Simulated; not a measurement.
**GaBN (doublet): one geometry, many settings**

Aim: run GaBN (doublet) at one geometry under a spread of methods and options, and see what each costs and gives.

Program: an electronic-structure code, Gaussian basis. Level of theory: the settings change from run to run. These are calculated values, not measurements.

28 further runs of the same task are left out: 6 for a known fault of the program, 8 that didn't finish, 14 set aside as unsound or not needed.

### 1 The system

The geometry is a PBE0/def2-TZVP stationary point (not a proven minimum). No spin-orbit coupling is included. The filled d shell of Ga may be among the frozen orbitals whatever the setting's name suggests; the logs give the count.

3 atoms, charge 0, spin multiplicity 2.

Atoms are counted from 1 here; the program's logs count them from 0.

Bond lengths: B1–N2 1.262 Å, N2–Ga3 1.878 Å. Angles: B1–N2–Ga3 180.0°.

### 2 MP2 on ROHF/STO-3G

File in.yaml:

```yaml
crystal:
  periodic: [false, false, false]
  atoms:
    - {symbol: B, position_ang: [0.000000, 0.000000, -1.467200]}
    - {symbol: N, position_ang: [0.000000, 0.000000, -0.205200]}
    - {symbol: Ga, position_ang: [0.000000, 0.000000, 1.672400]}
basis:
  gaussian: {orbitals: STO-3G, fitting: {mean_field: def2-universal-jkfit}}
magnetization: {spin_polarized: false, initial_magnetization: 1}
correlation: {method: mp2, electrons: all}
output: {forces: true}
```

Started as:

```console
$ dft run in.yaml --threads 1 --pin off --events-out ev --progress --plain --max-ram 2393MiB
```

Output:

```text
Functional definition: HF
  name "HF"
  cite "Fock, Z. Phys. 61, 126 (1930) doi:10.1007/BF01340294"
  parent pbe
  exchange = exact_x
  correlation = 0
418 factors; integrals over basis functions are off by at most 1.6e-2 eV
mean field evaluation 1: about -53843.4833 eV, gradient 3.3e1 eV
mean field evaluation 2: about -53827.9884 eV, gradient 7.3e1 eV
mean field evaluation 4: about -53847.9068 eV, gradient 4.8e0 eV
mean field evaluation 8: about -53843.1675 eV, gradient 3.0e1 eV
mean field evaluation 16: about -53844.3458 eV, gradient 1.2e1 eV
mean field evaluation 32: about -53849.7098 eV, gradient 1.6e-1 eV
mean field evaluation 64: about -53849.9257 eV, gradient 4.5e-1 eV
mean field evaluation 96: about -53849.2103 eV, gradient 1.1e1 eV
mean field evaluation 128: about -53842.5470 eV, gradient 3.1e1 eV
mean field -53849.96255375 eV, -1978.9496230347 hartree, gradient 2.0e-6 eV, S^2 0.750000; 18 other end points of the search recorded, 0 dependent functions left out
mean field evaluation 160: about -53850.4677 eV, gradient 4.6e-1 eV
unrestricted determinant -53852.32986064 eV, -1979.0366199585 hartree, S^2 1.8525
reference -53849.96255375 eV, -1978.9496230347 hartree; 22, 21 occupied and 6, 7 virtual orbitals, 418 factors
second order -4.80414884 eV of doubles, -0.00336301 eV of singles
the calculation of the forces begins
Total energy: -53854.77006559 eV, -1979.1262958362 hartree
Atom 0 at     0.000000     0.000000    -1.467200 Å, force    -0.000000     0.000000   -10.897651 eV/Å
Atom 1 at     0.000000     0.000000    -0.205200 Å, force     0.000000    -0.000000    16.535745 eV/Å
Atom 2 at     0.000000     0.000000     1.672400 Å, force     0.000000     0.000000    -5.638094 eV/Å
Dipole moment:     0.000000    -0.000000     0.570566 e Å
```

It took 1.1 s on 1 thread of AMD EPYC 9R45, shared host.

### 3 CISD/cc-pVDZ

File in.yaml:

```yaml
crystal:
  periodic: [false, false, false]
  atoms:
    - {symbol: B, position_ang: [0.000000, 0.000000, -1.467200]}
    - {symbol: N, position_ang: [0.000000, 0.000000, -0.205200]}
    - {symbol: Ga, position_ang: [0.000000, 0.000000, 1.672400]}
basis:
  gaussian: {orbitals: cc-pVDZ}
magnetization: {spin_polarized: false, initial_magnetization: 1}
correlation: {active_space: {ras: {orbitals: [5, 1, 33], electrons: 11, max_holes: 2, max_particles: 2}, fixed_orbitals: true}}
scf: {lower_state_search: off}
```

Same command.

Output (excerpt; [...] marks lines left out):

```text
Functional definition: HF
  name "HF"
  cite "Fock, Z. Phys. 61, 126 (1930) doi:10.1007/BF01340294"
  parent pbe
[...]
593 factors; integrals over basis functions are off by at most 1.2e-3 eV
[...]
mean field -54486.02810554 eV, -2002.3246009223 hartree, gradient 3.4e-6 eV, S^2 0.750000; 0 other end points of the search recorded, 0 dependent functions left out
reference -54486.02810554 eV, -2002.3246009223 hartree; 22, 21 occupied and 33, 34 virtual orbitals, 593 factors
state -54492.80206385 eV, -2002.5735392988 hartree
Total energy: -54492.80206385 eV, -2002.5735392988 hartree
Checks for a lower state left out: stability, starts, cluster_reference, orbital_swaps, neighbouring_geometries, increment
```

Wall time 1 s (1 thread of AMD EPYC 9R45, shared host).

From the report: 19,238 determinants.

### 4 NEVPT4(SD)(5,4)/6-31G

File in.yaml:

```yaml
crystal:
  periodic: [false, false, false]
  atoms:
    - {symbol: B, position_ang: [0.000000, 0.000000, -1.467200]}
    - {symbol: N, position_ang: [0.000000, 0.000000, -0.205200]}
    - {symbol: Ga, position_ang: [0.000000, 0.000000, 1.672400]}
basis:
  gaussian: {orbitals: 6-31G}
magnetization: {spin_polarized: false, initial_magnetization: 1}
correlation: {method: fic_nevpt4_sd, electrons: outside_noble_gas, active_space: {window: {electrons: 5, orbitals: 4}}}
accuracy: high
```

The command is unchanged.

Output (excerpt; [...] marks lines left out):

```text
Functional definition: HF
  name "HF"
  cite "Fock, Z. Phys. 61, 126 (1930) doi:10.1007/BF01340294"
  parent pbe
[...]
867 factors; integrals over basis functions are off by at most 4.4e-9 eV
[...]
mean field -54477.38202475 eV, -2002.0068633137 hartree, gradient 2.4e-8 eV, S^2 0.750000; 3 other end points of the search recorded, 0 dependent functions left out
reference -54477.38202475 eV, -2002.0068633137 hartree; 22, 21 occupied and 25, 26 virtual orbitals, 867 factors
state -54478.04257632 eV, -2002.0311381362 hartree
state -54478.04257632 eV, -2002.0311381362 hartree; corrected -54482.79240241 eV, -2002.2056910256 hartree
state -54477.69974995 eV, -2002.0185394996 hartree
state -54477.69974995 eV, -2002.0185394996 hartree; corrected -54482.70266000 eV, -2002.2023930527 hartree
state -54478.04257632 eV, -2002.0311381362 hartree; corrected -54482.79240241 eV, -2002.2056910256 hartree
state -54475.50112164 eV, -2001.9377413993 hartree
state -54475.50112164 eV, -2001.9377413993 hartree; corrected -54479.74430841 eV, -2002.0936756370 hartree
state -54478.04257632 eV, -2002.0311381362 hartree; corrected -54482.79240241 eV, -2002.2056910256 hartree
Total energy: -54482.79240241 eV, -2002.2056910256 hartree
```

Run time: 3.6 s. Hardware: 1 thread of AMD EPYC 9R45, shared host.

From the report: 12 determinants; active occupations 2.00, 1.94, 1.00, 0.06.

### 5 CASSCF(7,6)/STO-3G

File in.yaml:

```yaml
crystal:
  periodic: [false, false, false]
  atoms:
    - {symbol: B, position_ang: [0.000000, 0.000000, -1.467200]}
    - {symbol: N, position_ang: [0.000000, 0.000000, -0.205200]}
    - {symbol: Ga, position_ang: [0.000000, 0.000000, 1.672400]}
basis:
  gaussian: {orbitals: STO-3G}
magnetization: {spin_polarized: false, initial_magnetization: 1}
correlation: {active_space: {window: {electrons: 7, orbitals: 6}}}
output: {forces: true}
```

Same command.

Output (excerpt; [...] marks lines left out):

```text
Functional definition: HF
  name "HF"
  cite "Fock, Z. Phys. 61, 126 (1930) doi:10.1007/BF01340294"
  parent pbe
[...]
307 factors; integrals over basis functions are off by at most 5.0e-5 eV
[...]
mean field -53849.95076462 eV, -1978.9491897923 hartree, gradient 2.9e-6 eV, S^2 0.750000; 17 other end points of the search recorded, 0 dependent functions left out
reference -53849.95076462 eV, -1978.9491897923 hartree; 22, 21 occupied and 6, 7 virtual orbitals, 307 factors
state -53853.10433209 eV, -1979.0650812591 hartree
[...]
the orbitals are reached from a further start. From the first start the search ends at -53852.28476021 eV, -1979.0349625482 hartree
[...]
Total energy: -53853.10433209 eV, -1979.0650812591 hartree
Atom 0 at     0.000000     0.000000    -1.467200 Å, force    -0.000000     0.000000     1.432780 eV/Å
Atom 1 at     0.000000     0.000000    -0.205200 Å, force     0.000000    -0.000000     1.624149 eV/Å
Atom 2 at     0.000000     0.000000     1.672400 Å, force    -0.000000     0.000000    -3.056929 eV/Å
Dipole moment:     0.000000     0.000000    -0.248766 e Å
```

Wall time 2.1 s (1 thread of AMD EPYC 9R45, shared host).

From the report: 300 determinants; active occupations 2.00, 1.92, 1.04, 1.00, 0.97, 0.09.

### 6 BCCD(T) on ROHF/def2-SVP

Edit in.yaml of step 5 so:

```diff
@@ -7,5 +7,8 @@
 basis:
-  gaussian: {orbitals: STO-3G}
+  gaussian: {orbitals: def2-SVP}
 magnetization: {spin_polarized: false, initial_magnetization: 1}
-correlation: {active_space: {window: {electrons: 7, orbitals: 6}}}
+hamiltonian: {pseudopotentials: {relativity: scalar}}
+correlation: {method: bccd_t, electrons: outside_noble_gas, diis_vectors: 4}
+accuracy: high
+scf: {omitted_lower_state_checks: [cluster_reference]}
 output: {forces: true}
```

Launched as before.

Output (excerpt; [...] marks lines left out):

```text
Functional definition: HF
  name "HF"
  cite "Fock, Z. Phys. 61, 126 (1930) doi:10.1007/BF01340294"
  parent pbe
[...]
1113 factors; integrals over basis functions are off by at most 4.3e-9 eV
[...]
mean field -54888.86944190 eV, -2017.1287469779 hartree, gradient 7.0e-8 eV, S^2 0.750000; 3 other end points of the search recorded, 0 dependent functions left out
16 core orbitals not correlated: weight in the atoms' cores, before any rotation towards them, 0.950 or more for the frozen orbitals, at most 0.046 for the correlated occupied ones
reference -54888.86944190 eV, -2017.1287469779 hartree; 6, 5 occupied and 38, 39 virtual orbitals, 1113 factors
second order -7.04539626 eV of doubles, -0.02909418 eV of singles
cycle   1  -7.11341466 eV  change   -3.8e-2 eV  update   1.0e-1
[...]
cycle  28  -7.50269007 eV  change   2.2e-10 eV  update  9.7e-10
perturbative correction -0.37971986 eV, -0.0139544476 hartree
[...]
Total energy: -54896.75185184 eV, -2017.4184202001 hartree
Relativity: scalar
Atom 0 at     0.000000     0.000000    -1.467200 Å, force     0.000000    -0.000000    -1.315493 eV/Å
Atom 1 at     0.000000     0.000000    -0.205200 Å, force    -0.000000     0.000000     0.908324 eV/Å
Atom 2 at     0.000000     0.000000     1.672400 Å, force    -0.000000    -0.000000     0.407170 eV/Å
Dipole moment:     0.000000    -0.000000     0.068743 e Å
Checks for a lower state left out: cluster_reference
```

It took 7 s on 1 thread of AMD EPYC 9R45, shared host; peak memory 0.44 GiB.

From the report: correlation -7.8824 eV; largest double amplitude 0.09.

### 7 The runs in one table

Where basis and cores are those of an earlier UCCSDT(Q)/cc-pVDZ run (-54493.9792 eV), and the state is the same kind, the miss against it is given.

```
                                    level         correlated  functions  energy (eV)  from UCCSDT(Q) (meV)   time
                       MP2 on ROHF/STO-3G                all         28  -53854.7701                        1.1 s
                             CISD/cc-pVDZ  outside noble gas         55  -54492.8021                1177.1    1 s
                    NEVPT4(SD)(5,4)/6-31G  outside noble gas         47  -54482.7924                        3.6 s
                       CASSCF(7,6)/STO-3G                            28  -53853.1043                        2.1 s
BCCD(T) on ROHF/def2-SVP (relativity set)  outside noble gas         60  -54896.7519                          7 s
```

### 8 Results

```
quantity                                           value
    runs                                               5
quickest                               CISD/cc-pVDZ, 1 s
 slowest  BCCD(T) on ROHF/def2-SVP (relativity set), 7 s
```

In words: Total energies in different bases, with other cores or another treatment of relativity can't be set against each other. BCCD(T) on ROHF/def2-SVP (relativity set) took 7 times as long as CISD/cc-pVDZ; the jobs differ in more than the method.
